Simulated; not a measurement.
# GeSb4Te4: interstitial B

What does interstitial B do to the electrons of GeSb4Te4 (P-3m1 host)? The defect is relaxed in a supercell and its densities are compared with the perfect crystal's.

Computed with an electronic-structure code (DFT PBE, scalar-relativistic, plane waves, PAW, unless a step's input says otherwise).

**1. The structure to begin with**

The structure is trigonal, space group P-3m1 (No. 164). Conventional cell: a = 4.334 Å, b = 4.334 Å, c = 17.367 Å, α = 90.00°, β = 90.00°, γ = 120.00°. Ge (site symmetry -3m) is surrounded by 6 Te at 3.03 Å. Sb (site symmetry 3m) has 3 Sb at 2.94 Å in its first shell of neighbours. Sb (site symmetry 3m) has 6 Te at 3.03 to 3.21 Å in its first shell of neighbours. Te (site symmetry 3m) has 3 Ge at 3.03 Å and 3 Sb at 3.21 Å in its first shell of neighbours. Around Te (site symmetry 3m) lie 3 Sb at 3.03 Å.

Coordinates:

```cif
data_structure
_symmetry_space_group_name_H-M 'P 1'
_symmetry_Int_Tables_number 1
_cell_length_a 8.6685
_cell_length_b 8.6685
_cell_length_c 17.3673
_cell_angle_alpha 90.000
_cell_angle_beta 90.000
_cell_angle_gamma 120.000
_cell_volume 1130.19
loop_
_atom_site_label
_atom_site_type_symbol
_atom_site_fract_x
_atom_site_fract_y
_atom_site_fract_z
_atom_site_occupancy
Ge1 Ge 0.00000 0.00000 0.00000 1
Ge2 Ge 0.00000 0.50000 0.00000 1
Ge3 Ge 0.50000 0.00000 0.00000 1
Ge4 Ge 0.50000 0.50000 0.00000 1
Sb1 Sb 0.16667 0.33333 0.54452 1
Sb2 Sb 0.16667 0.83333 0.54452 1
Sb3 Sb 0.66667 0.33333 0.54452 1
Sb4 Sb 0.66667 0.83333 0.54452 1
Sb5 Sb 0.33333 0.16667 0.45548 1
Sb6 Sb 0.33333 0.66667 0.45548 1
Sb7 Sb 0.83333 0.16667 0.45548 1
Sb8 Sb 0.83333 0.66667 0.45548 1
Sb9 Sb 0.33333 0.16667 0.78579 1
Sb10 Sb 0.33333 0.66667 0.78579 1
Sb11 Sb 0.83333 0.16667 0.78579 1
Sb12 Sb 0.83333 0.66667 0.78579 1
Sb13 Sb 0.16667 0.33333 0.21421 1
Sb14 Sb 0.16667 0.83333 0.21421 1
Sb15 Sb 0.66667 0.33333 0.21421 1
Sb16 Sb 0.66667 0.83333 0.21421 1
Te1 Te 0.16667 0.33333 0.90180 1
Te2 Te 0.16667 0.83333 0.90180 1
Te3 Te 0.66667 0.33333 0.90180 1
Te4 Te 0.66667 0.83333 0.90180 1
Te5 Te 0.33333 0.16667 0.09820 1
Te6 Te 0.33333 0.66667 0.09820 1
Te7 Te 0.83333 0.16667 0.09820 1
Te8 Te 0.83333 0.66667 0.09820 1
Te9 Te 0.00000 0.00000 0.68722 1
Te10 Te 0.00000 0.50000 0.68722 1
Te11 Te 0.50000 0.00000 0.68722 1
Te12 Te 0.50000 0.50000 0.68722 1
Te13 Te 0.00000 0.00000 0.31278 1
Te14 Te 0.00000 0.50000 0.31278 1
Te15 Te 0.50000 0.00000 0.31278 1
Te16 Te 0.50000 0.50000 0.31278 1
```

The runs take a perfect supercell of 36 atoms; the defect goes to fractional position (0.167, 0.417, 0.750).

**2. The perfect supercell**

Input file input.yaml:

```yaml
crystal:
  lattice:
    - [8.668499, 0.0, 0.0]
    - [-4.334249, 7.50714, 0.0]
    - [0.0, 0.0, 17.367316]
  atoms:
    - { symbol: Ge, position: [0.0, 0.0, 0.0] }
    - { symbol: Ge, position: [0.0, 0.5, 0.0] }
    - { symbol: Ge, position: [0.5, 0.0, 0.0] }
    - { symbol: Ge, position: [0.5, 0.5, 0.0] }
    - { symbol: Sb, position: [0.166667, 0.333333, 0.54452] }
    - { symbol: Sb, position: [0.166667, 0.833333, 0.54452] }
    - { symbol: Sb, position: [0.666667, 0.333333, 0.54452] }
    - { symbol: Sb, position: [0.666667, 0.833333, 0.54452] }
    - { symbol: Sb, position: [0.333333, 0.166667, 0.45548] }
    - { symbol: Sb, position: [0.333333, 0.666667, 0.45548] }
    - { symbol: Sb, position: [0.833333, 0.166667, 0.45548] }
    - { symbol: Sb, position: [0.833333, 0.666667, 0.45548] }
    - { symbol: Sb, position: [0.333333, 0.166667, 0.78579] }
    - { symbol: Sb, position: [0.333333, 0.666667, 0.78579] }
    - { symbol: Sb, position: [0.833333, 0.166667, 0.78579] }
    - { symbol: Sb, position: [0.833333, 0.666667, 0.78579] }
    - { symbol: Sb, position: [0.166667, 0.333333, 0.21421] }
    - { symbol: Sb, position: [0.166667, 0.833333, 0.21421] }
    - { symbol: Sb, position: [0.666667, 0.333333, 0.21421] }
    - { symbol: Sb, position: [0.666667, 0.833333, 0.21421] }
    - { symbol: Te, position: [0.166667, 0.333333, 0.9018] }
    - { symbol: Te, position: [0.166667, 0.833333, 0.9018] }
    - { symbol: Te, position: [0.666667, 0.333333, 0.9018] }
    - { symbol: Te, position: [0.666667, 0.833333, 0.9018] }
    - { symbol: Te, position: [0.333333, 0.166667, 0.0982] }
    - { symbol: Te, position: [0.333333, 0.666667, 0.0982] }
    - { symbol: Te, position: [0.833333, 0.166667, 0.0982] }
    - { symbol: Te, position: [0.833333, 0.666667, 0.0982] }
    - { symbol: Te, position: [0.0, 0.0, 0.687221] }
    - { symbol: Te, position: [0.0, 0.5, 0.687221] }
    - { symbol: Te, position: [0.5, 0.0, 0.687221] }
    - { symbol: Te, position: [0.5, 0.5, 0.687221] }
    - { symbol: Te, position: [0.0, 0.0, 0.312779] }
    - { symbol: Te, position: [0.0, 0.5, 0.312779] }
    - { symbol: Te, position: [0.5, 0.0, 0.312779] }
    - { symbol: Te, position: [0.5, 0.5, 0.312779] }
basis:
  ecutwfc: 420
  fft_grid_basis: typed
kpoints:
  mp_grid: { grid: [3, 3, 1] }
hamiltonian:
  xc: pbe
  pseudopotentials: { kind: paw }
scf:
  occupations: { method: gaussian, width: 0.05 }
output:
  forces: true
  stress: false
  eigenvalues: true
  bader: false
  write_density: true
  volumetric_format: npy
```

On the command line:

```bash
$ dft run input.yaml --threads 8 --pin off --max-ram 16384MiB --backend cpu --events-out ev --progress --plain --runs-dir out
```

What it wrote (excerpt; [...] marks lines left out):

```text
Warning: the atoms were moved onto the symmetric positions of the space group found under crystal.symmetry.tolerance 1.0e-5 (fractional; no operation is sought that the atoms, as they stand in a round, miss by more than twice it, and no atom is moved by as much as it), and the run uses [...]
Warning: RAYON_NUM_THREADS=8 ignored (pool sized by the plan → 8); use --threads N
[...]
Pseudopotentials: kind: paw
Pseudopotential: Ge, paw, valence charge 14, recommended cutoff 420 eV (normal), Ge.paw
Pseudopotential: Sb, paw, valence charge 15, recommended cutoff 420 eV (normal), Sb.paw
Pseudopotential: Te, paw, valence charge 16, recommended cutoff 420 eV (normal), Te.paw
Functional definition: PBE
[...]
Crystal: 36 atoms, lattice volume = 1130.189 Å³
[...]
SCF iter   9: F=-232614.122148 eV  HF=-232614.122148 eV  |F-HF|=1.01e-8  |Δ(HF+E_count)|=   5.30e-8  Δρ=9.50e-7  dr2=1.54e-8  ethr=1.81e-11  ⟨swp⟩=11.3  Hψ=4512  notcnv=0
[...]
SCF converged after 9 iterations
Free energy (F): -232614.122148 eV
[...]
E sigma→0 (E₀):  -232614.119752 eV
Entropy (-TS):   -0.004792 eV (-0.133 meV/atom)
Fermi energy:    9.324766 eV
[...]
--- Forces (eV/Å), atoms counted from 1 ---
  atom   1  Ge     0.00000000    -0.00000000     0.00000000
  atom   2  Ge     0.00000000    -0.00000000    -0.00000000
  atom   3  Ge    -0.00000000     0.00000000     0.00000000
  atom   4  Ge    -0.00000000    -0.00000000    -0.00000000
  atom   5  Sb     0.00000000     0.00000000    -0.00869038
  atom   6  Sb     0.00000000     0.00000000    -0.00869038
  atom   7  Sb     0.00000000     0.00000000    -0.00869038
  atom   8  Sb     0.00000000     0.00000000    -0.00869038
[...]
--- Band table (eV) ---
[...]
```

Wall time 11 s (8 threads of Intel Xeon 6975P-C (Granite Rapids), shared host); peak memory 4.9 GiB.

(Part 1 of 4 ends here.)
